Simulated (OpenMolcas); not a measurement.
# Pt⁶⁺ among point charges: CASSCF and CASPT2 levels and susceptibility, part 2 of 2

How does a field of 4 point charges split the states of Pt⁶⁺, and what χT follows?

OpenMolcas 26.06; ANO-RCC-VTZP, DKH2, active space 4 electrons in 5 orbitals (5d), orbitals: per spin and parity. Surroundings: 4 point charges of -2 e arranged as a tetrahedron (Td), 1.91 Å from the ion.

## Step 7: CASPT2: IPEA 0.25, imaginary shift 0.1 (closed shells correlated: 4f 5s 5p)

a.inp reads:

```
>>> COPY JOB001 $Project.JobIph
&CASPT2
Multistate=5 1 2 3 4 5
NoMult
Frozen=23
IPEA=0.25
Imaginary=0.1
MaxIter=60
WThr=0.0 0.3 0.05
PrWF=0.5
NoMix
>>> COPY JOB002 $Project.JobIph
&CASPT2
Multistate=45 1 2 3 4 5 6 7 8 9 10 11 12 13 14 15 16 17 18 19 20 21 22
23 24 25 26 27 28 29 30 31 32 33 34 35 36 37 38 39 40 41 42 43 44 45
NoMult
Frozen=23
IPEA=0.25
Imaginary=0.1
MaxIter=60
WThr=0.0 0.3 0.05
PrWF=0.5
NoMix
>>> COPY JOB003 $Project.JobIph
&CASPT2
Multistate=50 1 2 3 4 5 6 7 8 9 10 11 12 13 14 15 16 17 18 19 20 21 22
23 24 25 26 27 28 29 30 31 32 33 34 35 36 37 38 39 40 41 42 43 44 45 46
47 48 49 50
NoMult
Frozen=23
IPEA=0.25
Imaginary=0.1
MaxIter=60
WThr=0.0 0.3 0.05
PrWF=0.5
NoMix
```

Launch:

```
$ OMP_NUM_THREADS=1 MOLCAS_MEM=1689 MOLCAS_PROJECT=a pymolcas a.inp > a.log
```

The program printed:

```text
Orbital specifications:
      -----------------------

      Symmetry species                           1
                                                 a
      Frozen orbitals                           23
      Inactive orbitals                         11
      Active orbitals                            5
      Secondary orbitals                        45
      Deleted orbitals                           0
      Number of basis functions                 84
Type of calculation                        SS-CASPT2
      Fock operator                              state-specific
      IPEA shift                                 0.25
      Real shift                                 0.00
      Imaginary shift                            0.10
      The input orbitals will be transformed to quasi-canonical
Reference energy:      -18400.8280796137
      E2 (Non-variational):      -0.4468008014
      Shift correction:          -0.0000735325
      E2 (Variational):          -0.4468743339
      Total energy:          -18401.2749539476
      Residual norm:              0.0000000347
      Reference weight:           0.94996
      Contributions to the CASPT2 correlation energy
      Active & Virtual Only:         -0.0324430530
      One Inactive Excited:          -0.1688622855
      Two Inactive Excited:          -0.2454954629
Reference energy:      -18400.8280796137
      E2 (Non-variational):      -0.4467570129
      Shift correction:          -0.0000734887
      E2 (Variational):          -0.4468305016
      Total energy:          -18401.2749101153
      Residual norm:              0.0000000351
      Reference weight:           0.94997
      Contributions to the CASPT2 correlation energy
      Active & Virtual Only:         -0.0324273054
      One Inactive Excited:          -0.1688342839
      Two Inactive Excited:          -0.2454954235
::    CASPT2 Root  1     Total energy: -18401.27495395
::    CASPT2 Root  2     Total energy: -18401.27491012
::    CASPT2 Root  3     Total energy: -18401.27497074
::    CASPT2 Root  4     Total energy: -18401.26025534
::    CASPT2 Root  5     Total energy: -18401.26028347
Orbital specifications:
      -----------------------

      Symmetry species                           1
                                                 a
      Frozen orbitals                           23
      Inactive orbitals                         11
      Active orbitals                            5
      Secondary orbitals                        45
      Deleted orbitals                           0
      Number of basis functions                 84
Type of calculation                        SS-CASPT2
      Fock operator                              state-specific
      IPEA shift                                 0.25
      Real shift                                 0.00
      Imaginary shift                            0.10
      The input orbitals will be transformed to quasi-canonical
Reference energy:      -18400.7399287705
      E2 (Non-variational):      -0.4518106128
      Shift correction:          -0.0000797131
      E2 (Variational):          -0.4518903259
      Total energy:          -18401.1918190964
      Residual norm:              0.0000004189
      Reference weight:           0.94875
      Contributions to the CASPT2 correlation energy
      Active & Virtual Only:         -0.0379427581
      One Inactive Excited:          -0.1685884386
      Two Inactive Excited:          -0.2452794161
Reference energy:      -18400.7399287705
      E2 (Non-variational):      -0.4525440294
      Shift correction:          -0.0000813073
      E2 (Variational):          -0.4526253367
      Total energy:          -18401.1925541072
      Residual norm:              0.0000004446
      Reference weight:           0.94847
      Contributions to the CASPT2 correlation energy
      Active & Virtual Only:         -0.0382644197
      One Inactive Excited:          -0.1688855081
      Two Inactive Excited:          -0.2453941016
::    CASPT2 Root  1     Total energy: -18401.19181910
::    CASPT2 Root  2     Total energy: -18401.19255411
::    CASPT2 Root  3     Total energy: -18401.19272849
::    CASPT2 Root  4     Total energy: -18401.18779907
::    CASPT2 Root  5     Total energy: -18401.18781950
::    CASPT2 Root  6     Total energy: -18401.18856298
::    CASPT2 Root  7     Total energy: -18401.18346688
::    CASPT2 Root  8     Total energy: -18401.18408761
::    CASPT2 Root  9     Total energy: -18401.18381337
::    CASPT2 Root 10     Total energy: -18401.17846841
::    CASPT2 Root 11     Total energy: -18401.17818538
::    CASPT2 Root 12     Total energy: -18401.17683256
::    CASPT2 Root 13     Total energy: -18401.17660711
::    CASPT2 Root 14     Total energy: -18401.17689156
::    CASPT2 Root 15     Total energy: -18401.17479641
::    CASPT2 Root 16     Total energy: -18401.17477980
::    CASPT2 Root 17     Total energy: -18401.17477478
::    CASPT2 Root 18     Total energy: -18401.16667354
::    CASPT2 Root 19     Total energy: -18401.16675466
::    CASPT2 Root 20     Total energy: -18401.16664760
::    CASPT2 Root 21     Total energy: -18401.16727360
::    CASPT2 Root 22     Total energy: -18401.16747608
::    CASPT2 Root 23     Total energy: -18401.16753846
::    CASPT2 Root 24     Total energy: -18401.16750433
::    CASPT2 Root 25     Total energy: -18401.16221762
::    CASPT2 Root 26     Total energy: -18401.16236859
::    CASPT2 Root 27     Total energy: -18401.15619499
::    CASPT2 Root 28     Total energy: -18401.15150043
::    CASPT2 Root 29     Total energy: -18401.15153826
::    CASPT2 Root 30     Total energy: -18401.15152629
Orbital specifications:
      -----------------------

      Symmetry species                           1
                                                 a
      Frozen orbitals                           23
      Inactive orbitals                         11
      Active orbitals                            5
      Secondary orbitals                        45
      Deleted orbitals                           0
      Number of basis functions                 84
Type of calculation                        SS-CASPT2
      Fock operator                              state-specific
      IPEA shift                                 0.25
      Real shift                                 0.00
      Imaginary shift                            0.10
      The input orbitals will be transformed to quasi-canonical
Reference energy:      -18400.7041740361
      E2 (Non-variational):      -0.4507492114
      Shift correction:          -0.0000735862
      E2 (Variational):          -0.4508227976
      Total energy:          -18401.1549968338
      Residual norm:              0.0000002009
      Reference weight:           0.94973
      Contributions to the CASPT2 correlation energy
      Active & Virtual Only:         -0.0383636184
      One Inactive Excited:          -0.1672310509
      Two Inactive Excited:          -0.2451545421
Reference energy:      -18400.6953383454
      E2 (Non-variational):      -0.4560452464
      Shift correction:          -0.0000789983
      E2 (Variational):          -0.4561242446
      Total energy:          -18401.1514625900
      Residual norm:              0.0000003146
      Reference weight:           0.94804
      Contributions to the CASPT2 correlation energy
      Active & Virtual Only:         -0.0388673049
      One Inactive Excited:          -0.1729790327
      Two Inactive Excited:          -0.2441989088
::    CASPT2 Root  1     Total energy: -18401.15499683
::    CASPT2 Root  2     Total energy: -18401.15146259
::    CASPT2 Root  3     Total energy: -18401.15055989
::    CASPT2 Root  4     Total energy: -18401.15082907
::    CASPT2 Root  5     Total energy: -18401.14440034
::    CASPT2 Root  6     Total energy: -18401.14435276
::    CASPT2 Root  7     Total energy: -18401.14425674
::    CASPT2 Root  8     Total energy: -18401.13701633
::    CASPT2 Root  9     Total energy: -18401.13706692
::    CASPT2 Root 10     Total energy: -18401.13652206
::    CASPT2 Root 11     Total energy: -18401.13419472
::    CASPT2 Root 12     Total energy: -18401.13399658
::    CASPT2 Root 13     Total energy: -18401.13387884
::    CASPT2 Root 14     Total energy: -18401.13404378
::    CASPT2 Root 15     Total energy: -18401.13287317
::    CASPT2 Root 16     Total energy: -18401.13307664
::    CASPT2 Root 17     Total energy: -18401.13280305
::    CASPT2 Root 18     Total energy: -18401.12579511
::    CASPT2 Root 19     Total energy: -18401.12564543
::    CASPT2 Root 20     Total energy: -18401.12095294
::    CASPT2 Root 21     Total energy: -18401.12083616
::    CASPT2 Root 22     Total energy: -18401.12082269
::    CASPT2 Root 23     Total energy: -18401.11612529
::    CASPT2 Root 24     Total energy: -18401.11580715
::    CASPT2 Root 25     Total energy: -18401.11612541
::    CASPT2 Root 26     Total energy: -18401.10981901
::    CASPT2 Root 27     Total energy: -18401.10010075
::    CASPT2 Root 28     Total energy: -18401.09980099
::    CASPT2 Root 29     Total energy: -18401.08992081
::    CASPT2 Root 30     Total energy: -18401.08563826
```

This run took 58 s in all on 1 thread of Arm Neoverse V2, shared host.

SS-CASPT2: lowest energy less the reference's lowest, -0.4469 hartree; reference weights 0.939 to 0.950.

States without spin-orbit coupling:

```tsv
state	degeneracy	E (cm-1)	free-ion L (%)
5T2	3	0	D (100)
5E	2	3221	D (100)
3T1	3	18124	H (76)
3T2	3	19069	H (88)
3T1	3	20006	H (70)
3E	2	21205	H (94)
3T1	3	21545	P (67)
3T2	3	21983	G (60)
3T2	3	23580	F (59)
3A2	1	23631	F (100)
3T1	3	23759	F (45)
3E	2	24724	G (93)
3A1	1	26063	G (100)
1A1	1	26326	I (57)
3T1	3	27088	G (61)
1T1	3	27214	I (74)
1T2	3	28665	I (97)
3T2	3	29057	D (97)
1E	2	30266	G (54)
1A1	1	30380	G (49)
3E	2	30792	D (98)
1A2	1	30891	I (99)
1T2	3	30940	I (87)
1T1	3	31171	G (74)
```

With spin-orbit coupling:

| E (cm-1) | Degeneracy | Label | 2S+1 |
| --- | --- | --- | --- |
| 0 | 1 | A1 | 5 |
| 7550 | 3 | T1 | 5 |
| 12960 | 3 | T2 | 5 |
| 13930 | 2 | E | 5 |
| 16880 | 3 | T1 | 5 |
| 17710 | 3 | T2 | 5 |
| 19050 | 1 | A2 | 5 |
| 19790 | 2 | E | 5 |
| 19940 | 3 | T2 | 5 |
| 19980 | 3 | T1 | 5 |
| 20010 | 1 | A1 | 5 |
| 26380 | 1 | A1 | 3 |
| 28980 | 3 | T1 | 3 |
| 29030 | 2 | E | 3 |
| 29470 | 3 | T2 | 3 |
| 30070 | 1 | A1 | 3 |
| 31980 | 1 | A2 | 3 |
| 33290 | 3 | T2 | 3 |
| 33930 | 3 | T1 | 3 |
| 34280 | 3 | T2 | 3 |
| 34670 | 2 | E | 3 |
| 35360 | 3 | T1 | 3 |
| 36310 | 3 | T2 | 3 |
| 36500 | 3 | T1 | 3 |

Powder χT (cm³ K/mol): 0.00 at 2 K, 0.00 at 5 K, 0.00 at 10 K, 0.00 at 20 K, 0.01 at 50 K, 0.01 at 100 K, 0.02 at 150 K, 0.02 at 200 K, 0.03 at 250 K, 0.03 at 300 K.

## Step 8: The methods side by side

A. CASSCF
B. SS-CASPT2, IPEA 0.25, imaginary shift 0.1 (closed shells correlated: 4f 5s 5p)

```tsv
method	ground state	first state of that spin (cm-1)	first gap with spin-orbit (cm-1)	χT at 300 K
A	5T2	5E 3043	6916.7	0.03
B	5T2	5E 3221	7550.4	0.03
```

## Step 9: Results

The summary covers parts 1 to 2.

| quantity | value |
| --- | --- |
| method | SS-CASPT2, IPEA 0.25, imaginary shift 0.1 (closed shells correlated: 4f 5s 5p) |
| spin-free ground state | 5T2, 3-fold in its orbital part |
| first state of the same spin within the active space | 5E at 3220 cm⁻¹ |
| lowest level | 1-fold A1 |
| next level | 7550.4 cm⁻¹ |
| χT at 300 K | 0.03 cm³ K/mol |
| effective moment at 300 K | 0.49 μB |

Cost by method:

```tsv
method	time of its own steps	time with the reference
A. CASSCF	27 s	27 s
B. SS-CASPT2, IPEA 0.25, imaginary shift 0.1, +4f 5s 5p	58 s	85 s
```

Times are of one thread on a shared host.

The spin-free ground state (5T2) comes to 100 % from free-ion D terms and keeps the highest spin of the shell. χT at 300 K is 0.03, against 3.01 cm³ K/mol for the spin alone, so spin-orbit coupling lowers it. An active space of the d shell alone favours high spin; real ions in strong fields can be low spin. CASPT2 does not keep the components of a term degenerate, and the means are used. The field of point charges can differ much from that of real complexes. Point charges carry no covalency, so the field is a model and not that of real ligands.
